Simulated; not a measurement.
**FePt: relaxing cell and atoms**

The task, for FePt: 2 runs in a chain (relaxing cell and atoms).

Method: DFT LDA, scalar-relativistic, plane waves, PAW.

**The experiment to reproduce.**

The phase is tetragonal, chemically ordered FePt (P4/mmm). All the samples whose order parameter S is quoted here are only partly ordered, with S about 0.6 to 0.7, whereas an ideal cell has S = 1. This matters most for the magnetic anisotropy.

For structure, the best reference is sintered bulk material with S = 0.67: powder X-ray diffraction at room temperature gives a = 3.857 Å and c = 3.735 Å [1]. These refer to the four-atom, fcc-like cell; the standard primitive cell has a smaller by √2 and the same c. Incomplete order makes c slightly larger than in a fully ordered crystal, where it is roughly 3.7 Å. A four-monolayer film on Pt(001), under CoO, has c = 3.61 ± 0.01 Å [2]. Its in-plane lattice is stretched to match Pt, so it tests only a calculation with that constraint.

Compression of the sintered material at room temperature, fitted with a third-order Birch–Murnaghan equation, gives K₀ = 231 ± 7 GPa, K′ = 4.5 ± 0.3 and V₀ = 27.64 ± 0.03 Å³ per formula unit [1]. An earlier experiment, quoted in the same paper, gave 264.1 GPa and 26.74 Å³ [1]. That volume is unusually small, about 4% below the one implied by the ambient lattice constants above, which makes the accompanying K₀ doubtful too.

Moments come from X-ray magnetic circular dichroism sum rules on a 20 nm sputtered film at room temperature. The out-of-plane effective spin moments are 2.28 μB (Fe 3d) and 0.30 μB (Pt 5d) [3]. They include the magnetic dipole term, which a calculation must add to its spin moment before comparing. The orbital moments, out-of-plane and in-plane, are 0.21 and 0.12 μB for Fe, and 0.036 and 0.043 μB for Pt [3]; the in-plane values are corrected for incomplete saturation. The source finds opposite orbital anisotropies on the two elements [3].

The same type of film, with S = 0.7, has a perpendicular anisotropy energy of 4.6 MJ/m³ after subtraction of shape anisotropy [3], or roughly 0.8 meV per formula unit. Full order would raise it.

A 50 nm epitaxial film on MgO has a room-temperature saturation magnetisation of 935 kA/m, quoted from earlier work [4]. This is low for FePt, whose bulk value is roughly 1100 kA/m; the dichroism moments above add up to a similarly low magnetisation. Neither is a good test of a calculation for the ideal crystal.

Sources

[1] "Lattice constants and magnetism of L10-ordered FePt under high pressure" (2022, arXiv:2212.12065)
[2] "Strain driven monoclinic distortion of ultrathin CoO films in CoO/Pt(001) and exchange-coupled CoO/PtFe/Pt(001) systems" (2014, arXiv:1410.6833)
[3] "Magnetic anisotropy of $L1_0$-ordered FePt thin films studied by Fe and Pt $L_{2,3}$-edges x-ray magnetic circular dichroism" (2017, arXiv:1706.08183)
[4] "Deposition and patterning of magnetic atom trap lattices in FePt films with periods down to 200nm" (2018, arXiv:1805.00376)

Compared below:

From “Dynamical properties of ordered Fe-Pt alloys”, 2015, arxiv:1501.05550, for a bulk crystal of FePt at 300 K: lattice constant a 3.852 Å.

“Lattice constants and magnetism of L10-ordered FePt under high pressure”, 2023, arxiv:2212.12065 reports, for a powder of FePt at 300 K: lattice constant c 3.735 Å.

The results are compared with them further down.

### 1 The system as given

Symmetry: P4/mmm, No. 123, tetragonal system. Conventional cell: a = 2.720 Å, b = 2.720 Å, c = 3.720 Å, α = 90.00°, β = 90.00°, γ = 90.00°. Fe (site symmetry 4/mmm) has 8 Pt at 2.68 Å and 4 Fe at 2.72 Å as nearest neighbours. Pt (site symmetry 4/mmm) has 8 Fe at 2.68 Å and 4 Pt at 2.72 Å as nearest neighbours.

Structure file:

```
Fe Pt
1.0
     2.72000    0.00000    0.00000
     0.00000    2.72000    0.00000
     0.00000    0.00000    3.72000
Fe Pt
1 1
Direct
  0.00000 0.00000 0.00000
  0.50000 0.50000 0.50000
```

### 2 Relaxing cell and atoms: FePt, moments ++

Contents of input.yaml:

```yaml
crystal:
  lattice:
    - [2.72, 0.0, 0.0]
    - [0.0, 2.72, 0.0]
    - [0.0, 0.0, 3.72]
  atoms:
    - { symbol: Fe, position: [0.0, 0.0, 0.0], spin: 2.9 }
    - { symbol: Pt, position: [0.5, 0.5, 0.5], spin: 0.4 }
magnetization:
  spin_polarized: true
scf:
  occupations: { method: methfessel_paxton, width: 0.1 }
output:
  forces: true
  stress: true
  eigenvalues: true
  populations: true
  write_density: true
  write_potential: true
  elf: true
  volumetric_format: npy
hamiltonian:
  xc: lda
kpoints:
  mp_grid: { grid: [14, 14, 10] }
relax:
  f_tol: 0.01
  adjacent_minimum: "off"
  cell: { stress_tol: 0.03 }
```

Run with:

```bash
dft run input.yaml --threads 4 --pin off --max-ram 8192MiB --backend cpu --events-out ev --progress --plain --runs-dir out
```

The log of the run:

```text
Warning: RAYON_NUM_THREADS=4 ignored (pool sized by the plan → 4); use --threads N
Engine: dft, aarch64-unknown-linux-gnu
Pseudopotentials: kind: paw
Pseudopotential: Fe, paw, valence charge 16, recommended cutoff 420 eV (normal), Fe.paw
Pseudopotential: Pt, paw, valence charge 18, recommended cutoff 420 eV (normal), Pt.paw
Functional definition: SPW92
  exchange = slater_x
  correlation = pw_c
Crystal: 2 atoms, lattice volume = 27.522 Å³
Basis set: ecut = 420 eV, 545 PW (Γ)
Bands: 23, of which v1, the nominal top of the filled ones, is band 17 counted from 1 (16 counted from 0)
Symmetry: 16 space group operations
Space group: P4/mmm (ITA 123), of the structure as read, at distance tolerance 3.0e-5 Å
Magnetic group: BNS 123.339 (UNI 999), of the structure as read, at distance tolerance 3.0e-5 Å
k-points: 216 of 1960
Non-local potential: Fe, projectors of the file, l = 0: 3, l = 1: 2, l = 2: 3, l = 3: 1
Non-local potential: Pt, projectors of the file, l = 0: 3, l = 1: 2, l = 2: 2, l = 3: 1
PAW form: soft (Blöchl's): semilocal exchange-correlation on the pseudo side does not see the compensation charge
PAW frozen core: Fe, regenerated for the run's functional, and the local potential with it (the file was generated under x = pbe(κ = 0.804, μ = 0.2195149727645171), c = pbe(β = 0.06672455060314922))
PAW frozen core: Pt, regenerated for the run's functional, and the local potential with it (the file was generated under x = pbe(κ = 0.804, μ = 0.2195149727645171), c = pbe(β = 0.06672455060314922))
PAW one-centre angular grid: Fe, 590 points (default); XC on 64 Gauss nodes
PAW one-centre angular grid: Pt, 590 points (default); XC on 64 Gauss nodes
Initial density: superposition of atomic densities (chi_scale 0.1, normalization cell)
Starting moments: Σ|m| = 3.3 μB on 2 of 2 sites
Initial wavefunctions: pseudopotential atomic-orbital guess
Functional: x = slater, c = lda
SCF iter   1: F=—  HF=-16665.167730 eV  |F-HF|=—  |Δ(HF+E_count)|=         —  Δρ=6.07e-2 (↑3.96e-2 ↓6.07e-2)  dr2=2.57e0  dr2_m=1.15e-1  M=3.140 μB ∫|m|=3.184 μB  β_m=0.30  ethr=3.10e-3  ⟨swp⟩=4.6  Hψ=36540  notcnv=0
Mixer restart at iter 1: flushing history
preconditioner: auto → none  [metal: Δε(μ)=0.006 eV  Ē_g=9.470 eV  σ=0.100 eV  W_gap=0.03  n_scr=6 (ndim 8)  ℏωp=30.0 eV  f_vac=0.000  D(μ)=1.52/eV (n_scr^D=14)  sad-step TF]
SCF iter   2: F=—  HF=-16665.011915 eV  |F-HF|=—  |Δ(HF+E_count)|=   1.56e-1  Δρ=4.04e-2 (↑3.07e-2 ↓4.04e-2)  dr2=1.43e0  dr2_m=7.75e-2  M=3.153 μB ∫|m|=3.209 μB  β_m=0.61  ethr=3.10e-3  ⟨swp⟩=2.0  Hψ=15414  notcnv=0  defer=504
SCF iter   3: F=—  HF=-16665.599459 eV  |F-HF|=—  |Δ(HF+E_count)|=   5.88e-1  Δρ=5.44e-2 (↑5.44e-2 ↓4.93e-2)  dr2=2.99e0  dr2_m=5.36e-3  M=3.220 μB ∫|m|=3.301 μB  β_m=0.42  ethr=3.10e-3  ⟨swp⟩=3.2  Hψ=20671  notcnv=0  defer=512
SCF iter   4: F=—  HF=-16665.160552 eV  |F-HF|=—  |Δ(HF+E_count)|=   4.39e-1  Δρ=7.42e-3 (↑7.42e-3 ↓5.23e-3)  dr2=9.47e-3  dr2_m=5.99e-3  M=3.190 μB ∫|m|=3.279 μB  β_m=0.64  ethr=3.10e-3  ⟨swp⟩=2.8  Hψ=19646  notcnv=0  defer=560
SCF iter   5: F=—  HF=-16665.185437 eV  |F-HF|=—  |Δ(HF+E_count)|=         —  Δρ=3.65e-3 (↑3.65e-3 ↓1.49e-3)  dr2=1.74e-3  dr2_m=1.53e-3  M=3.213 μB ∫|m|=3.313 μB  β_m=0.64  ethr=2.78e-5  ⟨swp⟩=2.1  Hψ=20964  notcnv=0  defer=504
Mixer restart at iter 5: flushing history
SCF iter   6: F=—  HF=-16665.187148 eV  |F-HF|=—  |Δ(HF+E_count)|=   1.71e-3  Δρ=2.91e-3 (↑1.49e-3 ↓2.91e-3)  dr2=4.87e-3  dr2_m=2.47e-4  M=3.216 μB ∫|m|=3.318 μB  β_m=0.54  ethr=5.12e-6  ⟨swp⟩=2.0  Hψ=18050  notcnv=0  defer=505
SCF iter   7: F=—  HF=-16665.186505 eV  |F-HF|=—  |Δ(HF+E_count)|=   6.43e-4  Δρ=1.93e-3 (↑1.93e-3 ↓8.84e-4)  dr2=1.85e-3  dr2_m=1.33e-4  M=3.211 μB ∫|m|=3.313 μB  β_m=0.47  ethr=5.12e-6  ⟨swp⟩=2.0  Hψ=18233  notcnv=0  defer=504
SCF iter   8: F=—  HF=-16665.186524 eV  |F-HF|=—  |Δ(HF+E_count)|=   1.91e-5  Δρ=8.55e-4 (↑8.55e-4 ↓4.79e-4)  dr2=4.47e-4  dr2_m=2.16e-5  M=3.211 μB ∫|m|=3.314 μB  β_m=0.62  ethr=5.12e-6  ⟨swp⟩=1.1  Hψ=11386  notcnv=0  defer=504
SCF iter   9: F=—  HF=-16665.186527 eV  |F-HF|=—  |Δ(HF+E_count)|=   2.80e-6  Δρ=2.28e-4 (↑2.28e-4 ↓3.98e-5)  dr2=1.19e-5  dr2_m=3.06e-6  M=3.212 μB ∫|m|=3.316 μB  β_m=0.51  ethr=1.31e-6  ⟨swp⟩=1.9  Hψ=10925  notcnv=0  defer=504
SCF iter  10: F=—  HF=-16665.183550 eV  |F-HF|=—  |Δ(HF+E_count)|=         —  Δρ=2.45e-4 (↑1.47e-4 ↓2.45e-4)  dr2=2.98e-6  dr2_m=8.17e-6  M=3.212 μB ∫|m|=3.316 μB  β_m=0.51  ethr=3.49e-8  ⟨swp⟩=2.3  Hψ=14621  notcnv=0  defer=504
Mixer restart at iter 10: flushing history
iteration 10: the input's own smearing fills from here on; a Gaussian of 0.1 eV has filled iterations ahead of it
SCF iter  11: F=—  HF=-16665.183553 eV  |F-HF|=—  |Δ(HF+E_count)|=   2.52e-6  S|Δr|=    0.00e0  Δρ=1.63e-4 (↑1.63e-4 ↓9.24e-5)  dr2=1.07e-5  dr2_m=1.93e-6  M=3.211 μB ∫|m|=3.316 μB  β_m=0.60  ethr=8.76e-9  ⟨swp⟩=2.1  Hψ=14136  notcnv=0  defer=504
SCF iter  12: F=—  HF=-16665.183572 eV  |F-HF|=—  |Δ(HF+E_count)|=   1.95e-5  S|Δr|=    0.00e0  Δρ=5.30e-4 (↑2.22e-4 ↓5.30e-4)  dr2=1.89e-4  dr2_m=6.50e-6  M=3.213 μB ∫|m|=3.317 μB  β_m=0.19  ethr=8.76e-9  ⟨swp⟩=2.2  Hψ=16535  notcnv=0  defer=504  recentre
SCF iter  13: F=—  HF=-16665.183552 eV  |F-HF|=—  |Δ(HF+E_count)|=   1.99e-5  S|Δr|=    0.00e0  Δρ=6.58e-5 (↑6.58e-5 ↓6.05e-5)  dr2=1.63e-7  dr2_m=9.01e-7  M=3.212 μB ∫|m|=3.316 μB  β_m=0.43  ethr=8.76e-9  ⟨swp⟩=2.1  Hψ=16586  notcnv=0  defer=504
SCF iter  14: F=-16665.183552 eV  HF=-16665.183552 eV  |F-HF|=1.58e-9  |Δ(HF+E_count)|=   2.89e-7  S|Δr|=    0.00e0  Δρ=8.53e-6 (↑6.07e-6 ↓8.53e-6)  dr2=5.28e-9  dr2_m=1.11e-8  M=3.212 μB ∫|m|=3.317 μB  ethr=2.94e-10  ⟨swp⟩=10.7  Hψ=62036  notcnv=0
SCF 1 converged in 14 iterations: F = -16665.183552 eV  dr2 = 5.28e-9
relax step   1: F+E_penalty+E_count = -16665.18355239 eV  Δ(F+E_penalty+E_count) = +0.000e0 eV  max|allowed force component| = 3.057e-30 eV/Å  Δτ_max = 0.0000 Å  P = -12.182 GPa  Ω = 27.522 Å³  (14 SCF iters, dr2 threshold 1.00e-7 eV, accepted)
[... 16 lines left out ...]
relax step   2: F+E_penalty+E_count = -16665.22770887 eV  Δ(F+E_penalty+E_count) = -4.416e-2 eV  max|allowed force component| = 3.057e-30 eV/Å  Δτ_max = 0.0000 Å  P = +7.813 GPa  Ω = 25.299 Å³  energy of the carried Pulay correction = +1.226e-3 eV  (8 SCF iters, dr2 threshold 2.00e-7 eV, accepted)
[... 13 lines left out ...]
relax step   3: F+E_penalty+E_count = -16665.24473860 eV  Δ(F+E_penalty+E_count) = -1.703e-2 eV  max|allowed force component| = 3.057e-30 eV/Å  Δτ_max = 0.0000 Å  P = -0.754 GPa  Ω = 26.123 Å³  energy of the carried Pulay correction = +7.599e-4 eV  (8 SCF iters, dr2 threshold 2.00e-7 eV, accepted)
[... 10 lines left out ...]
relax step   4: F+E_penalty+E_count = -16665.24502053 eV  Δ(F+E_penalty+E_count) = -2.819e-4 eV  max|allowed force component| = 3.057e-30 eV/Å  Δτ_max = 0.0000 Å  P = -0.036 GPa  Ω = 26.048 Å³  energy of the carried Pulay correction = +8.017e-4 eV  (6 SCF iters, dr2 threshold 2.00e-7 eV, accepted)
[... 10 lines left out ...]
relax step   5: F+E_penalty+E_count = -16665.24502669 eV  Δ(F+E_penalty+E_count) = -6.162e-6 eV  max|allowed force component| = 3.254e-30 eV/Å  Δτ_max = 0.0000 Å  P = +0.006 GPa  Ω = 26.043 Å³  energy of the carried Pulay correction = +8.041e-4 eV  (5 SCF iters, dr2 threshold 1.28e-8 eV, accepted)
[... 11 lines left out ...]
relax step   6: F+E_penalty+E_count = -16665.24434043 eV  Δ(F+E_penalty+E_count) = +6.863e-4 eV  max|allowed force component| = 9.565e-30 eV/Å  Δτ_max = 0.0000 Å  P = -0.013 GPa  Ω = 26.043 Å³  stress off target by 1.84e-2 GPa  SCF on the basis re-selected at this cell (its energy is not comparable with the rows above)  (7 SCF iters)
basis re-selected at this cell: Δ(F+E_penalty+E_count) = +6.863e-4 eV, ΔP = -0.019 GPa vs the last step (what re-selecting the basis moved, of the pressure what is left beyond the Pulay correction that the steps carried, after the strain that the cell walked since its last selection, with what the two solves' SCF thresholds leave and, on support functions, any second-order correction that the steps lacked; it is no measure of the basis error at this ecutwfc). The dense FFT grid was sized anew with the basis: this SCF ran on 18×18×25 points, the steps before it on 20×20×25, so part of this shift can come from that change (see relax.cell in the input reference). This SCF's stress stands 1.84e-2 GPa from its target on what of the cell is left free (relax.cell.stress_tol is 3.00e-2 GPa) and its largest allowed force component is 9.56e-30 eV/Å (relax.f_tol is 1.00e-2 eV/Å): within both
SCF converged after 7 iterations
Stability not checked: this state was not tested for a lower state beside it, because cold or Methfessel-Paxton smearing, or corrected tetrahedra, fill the levels in a way that the test cannot read (fill_not_monotonic; see scf.lower_state_search)
Magnetization: 3.0828 μB (18.5414 up, 15.4586 down)
Absolute magnetization: 3.1794 μB (∫|ρ↑−ρ↓|, with the PAW one-centre terms)
Spin contamination: 0.0667 ħ² per cell (⟨S²⟩ above its minimum at these occupations)
Per-site moments (μB) at R_I (Å): [(2.7397879907224545, 1.085830286635614), (0.3654368259525697, 1.085830286635614)]
Free energy (F): -16665.244340 eV
Harris-Foulkes:  -16665.244340 eV  (|F-HF|=7.28e-12)
Internal energy: -16665.243731 eV  (E = F + TS)
E sigma→0 (E₀):  -16665.244188 eV
Entropy (-TS):   -0.000609 eV (-0.305 meV/atom)
Fermi energy:    21.652455 eV
--- Per-component energies (eV) ---
  E_band       = -329.978142
  E_kinetic    = 989.363934
  E_local      = -3512.941889  (includes V_loc(G=0)·N_el)
  E_nonlocal   = 431.811822
  E_hartree    = 1406.356968
  E_xc         = -378.296560
  E_vxc        = -455.334268  (∫ρ·V_xc dr)
  E_paw        = -10484.621719  (= ΣΔE_a)
  E_vpaw       = -595.592588  (= ΣTr[D̂ρ^β])
  E_aug_tail   = 0.000939  (compensation charges beyond the density's cutoff)
  E_ewald      = -5117.782631
  E_core_change = 0.865405  (= ΣΔE_core)
  E_smearing   = -0.000609  (= −TS)
  E_closure    = -0.000000  (closes the sum)
  Σ components = -16665.244340   (vs F -16665.244340, Δ=0.00e0)
--- Forces (eV/Å), atoms counted from 1 ---
  atom   1  Fe    -0.00000000     0.00000000     0.00000000
  atom   2  Pt     0.00000000    -0.00000000     0.00000000
  max |Σ_I F_I| component: 1.87e-29 eV/Å
--- Stress (GPa, compression-positive) ---
       -0.018376       0.000000       0.000000
        0.000000      -0.018376       0.000000
        0.000000       0.000000      -0.001750
  P = ⅓ Tr σ = -0.0128 GPa (-0.128 kbar)
--- Band table (eV; the first three rows and the last of 432) ---
  k-point 0 ↑: bands = ["-77.2939", "-66.1634", "-32.7547", "-32.4661", "-32.4661", "-31.3684", "-31.2641", "-31.2641", "11.5042", "14.8678", "14.9648", "18.1802", "18.1802", "18.7213", "19.8211", "19.9266", "21.3260", "21.5380", "21.5380", "23.7144", "31.8475", "33.8065", "33.8065"]
  k-point 1 ↑: bands = ["-77.2938", "-66.1634", "-32.7518", "-32.4655", "-32.4655", "-31.3726", "-31.2648", "-31.2648", "11.6310", "14.9279", "14.9999", "18.2357", "18.2357", "18.6627", "19.8470", "19.8590", "21.2952", "21.4072", "21.4072", "23.1133", "32.5808", "34.0810", "34.0810"]
  k-point 2 ↑: bands = ["-77.2938", "-66.1634", "-32.7444", "-32.4639", "-32.4639", "-31.3838", "-31.2665", "-31.2665", "11.9939", "15.0944", "15.0971", "18.4012", "18.4012", "18.5048", "19.6701", "19.9204", "21.0537", "21.0537", "21.2087", "21.7798", "34.2689", "34.8577", "34.8577"]
  k-point 215 ↓: bands = ["-77.0341", "-63.0925", "-31.3774", "-31.3774", "-31.0687", "-29.6822", "-29.6680", "-29.6680", "15.2160", "16.6771", "16.6771", "19.3496", "20.0343", "20.1128", "20.1128", "22.2300", "22.7591", "23.5772", "29.6600", "29.6600", "30.8487", "30.9477", "31.0715"]
--- Relaxed structure (5 steps of the walk, 5 accepted, 1 SCFs on fresh bases) ---
  F+E_penalty+E_count = -16665.24434043 eV   max|allowed force component| = 9.565e-30 eV/Å   (the final SCF, on the basis selected at the relaxed cell)
  cell:  # Å, volume = 26.0433 Å³
    - [2.658212986173504, -1.9953250155457203e-33, 0.0]
    - [-1.9953250155457203e-33, 2.658212986173504, 0.0]
    - [0.0, 0.0, 3.685668772541473]
  atoms:
    - { symbol: Fe, position: [6.969990033110976e-35, -8.954501084205072e-36, 0.0] }
    - { symbol: Pt, position: [0.5, 0.5, 0.49999999999999994] }
--- Löwdin populations: 2 sites ---
  site symbol       q [e]    m [muB]
     0     Fe     15.6502     2.7398
     1     Pt     17.9697     0.4093
  spilling = 0.011181 (of n_electrons = 34.000000)
```

Run time: 49 s. Hardware: 4 threads of Arm Neoverse N1, shared host; peak memory 0.53 GiB.

Relaxation path:

| step | energy from step 1 (eV/cell) | largest force component (eV/Å) | pressure (GPa) | volume (Å³) |
| --- | --- | --- | --- | --- |
| 1 | 0.0000 | 0.0000 | -12.18 | 27.52 |
| 2 | -0.0442 | 0.0000 | 7.81 | 25.30 |
| 3 | -0.0612 | 0.0000 | -0.75 | 26.12 |
| 4 | -0.0615 | 0.0000 | -0.04 | 26.05 |
| 5 | -0.0615 | 0.0000 | 0.01 | 26.04 |
| 6 | -0.0608 | 0.0000 | -0.01 | 26.04 |

Step 1 is the start. Step 6 repeats the geometry before it on a plane-wave basis chosen anew for that cell, so its energy need not be comparable with the rows above.

|  | before | after | change |
| --- | --- | --- | --- |
| a (Å) | 2.720 | 2.658 | -2.3 % |
| b (Å) | 2.720 | 2.658 | -2.3 % |
| c (Å) | 3.720 | 3.686 | -0.9 % |
| volume (Å³/atom) | 13.76 | 13.02 | -5.4 % |
| shortest distance (Å) | 2.676 | 2.632 | -1.6 % |
| space group (0.01 Å) | P4/mmm | P4/mmm | same |

Forces and stress were held to the start's 16 operations: a distortion of lower symmetry was not tested.

Site by site:

| atom | moment in the atom's sphere (μB) | Löwdin electrons |
| --- | --- | --- |
| Fe1 | 2.74 | 15.65 |
| Pt2 | 0.37 | 17.97 |

The Löwdin counts miss 0.38 of the 34 electrons, which the atomic orbitals do not span, so they are no charges.

Density in a lattice plane of the grid's cell (edges 2.66 and 3.69 Å, at 0.500 of the third edge), which holds Pt.

Ten even steps from '0' (0.17 e/Å³) to '9' (11.88 e/Å³):
```
000000000000000000
000000000000000000
000000000000000000
000000000000000000
000000000000000000
000000112221100000
000001234543210000
000012467776421000
000123578987532100
000124689998642100
000123578987532100
000012467776421000
000001234543210000
000000112221100000
000000000000000000
000000000000000000
000000000000000000
000000000000000000
000000000000000000
000000000000000000
```
Columns run along the first of these edges and rows up along the second, over one cell in 18 and 20 even steps from the bottom left corner. Atoms in the plane (fractional): Pt at (0.50, 0.50).

ELF in the same plane.

Values, 12 rows by 8 columns:
```
0.27 0.27 0.27 0.26 0.25 0.26 0.27 0.27
0.31 0.31 0.31 0.30 0.29 0.30 0.31 0.31
0.32 0.31 0.31 0.35 0.39 0.35 0.31 0.31
0.32 0.28 0.38 0.54 0.59 0.54 0.38 0.28
0.32 0.29 0.49 0.66 0.68 0.66 0.49 0.29
0.32 0.30 0.53 0.68 0.67 0.68 0.53 0.30
0.32 0.29 0.49 0.66 0.68 0.66 0.49 0.29
0.32 0.28 0.38 0.54 0.59 0.54 0.38 0.28
0.32 0.31 0.31 0.35 0.39 0.35 0.31 0.31
0.31 0.31 0.31 0.30 0.29 0.30 0.31 0.31
0.27 0.27 0.27 0.26 0.25 0.26 0.27 0.27
0.26 0.25 0.24 0.23 0.22 0.23 0.24 0.25
```
Columns run along the first of these edges and rows up along the second, over one cell in 8 and 12 even steps from the bottom left corner. Atoms in the plane (fractional): Pt at (0.50, 0.50).

Both are smooth fields of the valence electrons: close to the nuclei they are not physical.

Spin density (up less down) in a lattice plane of the grid's cell (edges 2.66 and 3.69 Å, at 0.500 of the third edge), which holds Pt.

Ten even steps from '0' (-0.01 e/Å³) to '9' (0.18 e/Å³):
```
000000000000000000
000000000000000000
000000000000000000
000000000100000000
000000122322100000
000012356665321000
000124679997642100
001246789998764210
001358888988885310
001368888888886310
001358888988885310
001246789998764210
000124679997642100
000012356665321000
000000122322100000
000000000100000000
000000000000000000
000000000000000000
000000000000000000
000000000000000000
```
Columns run along the first of these edges and rows up along the second, over one cell in 18 and 20 even steps from the bottom left corner. Atoms in the plane (fractional): Pt at (0.50, 0.50).

(Continued in part 2 of 2.)
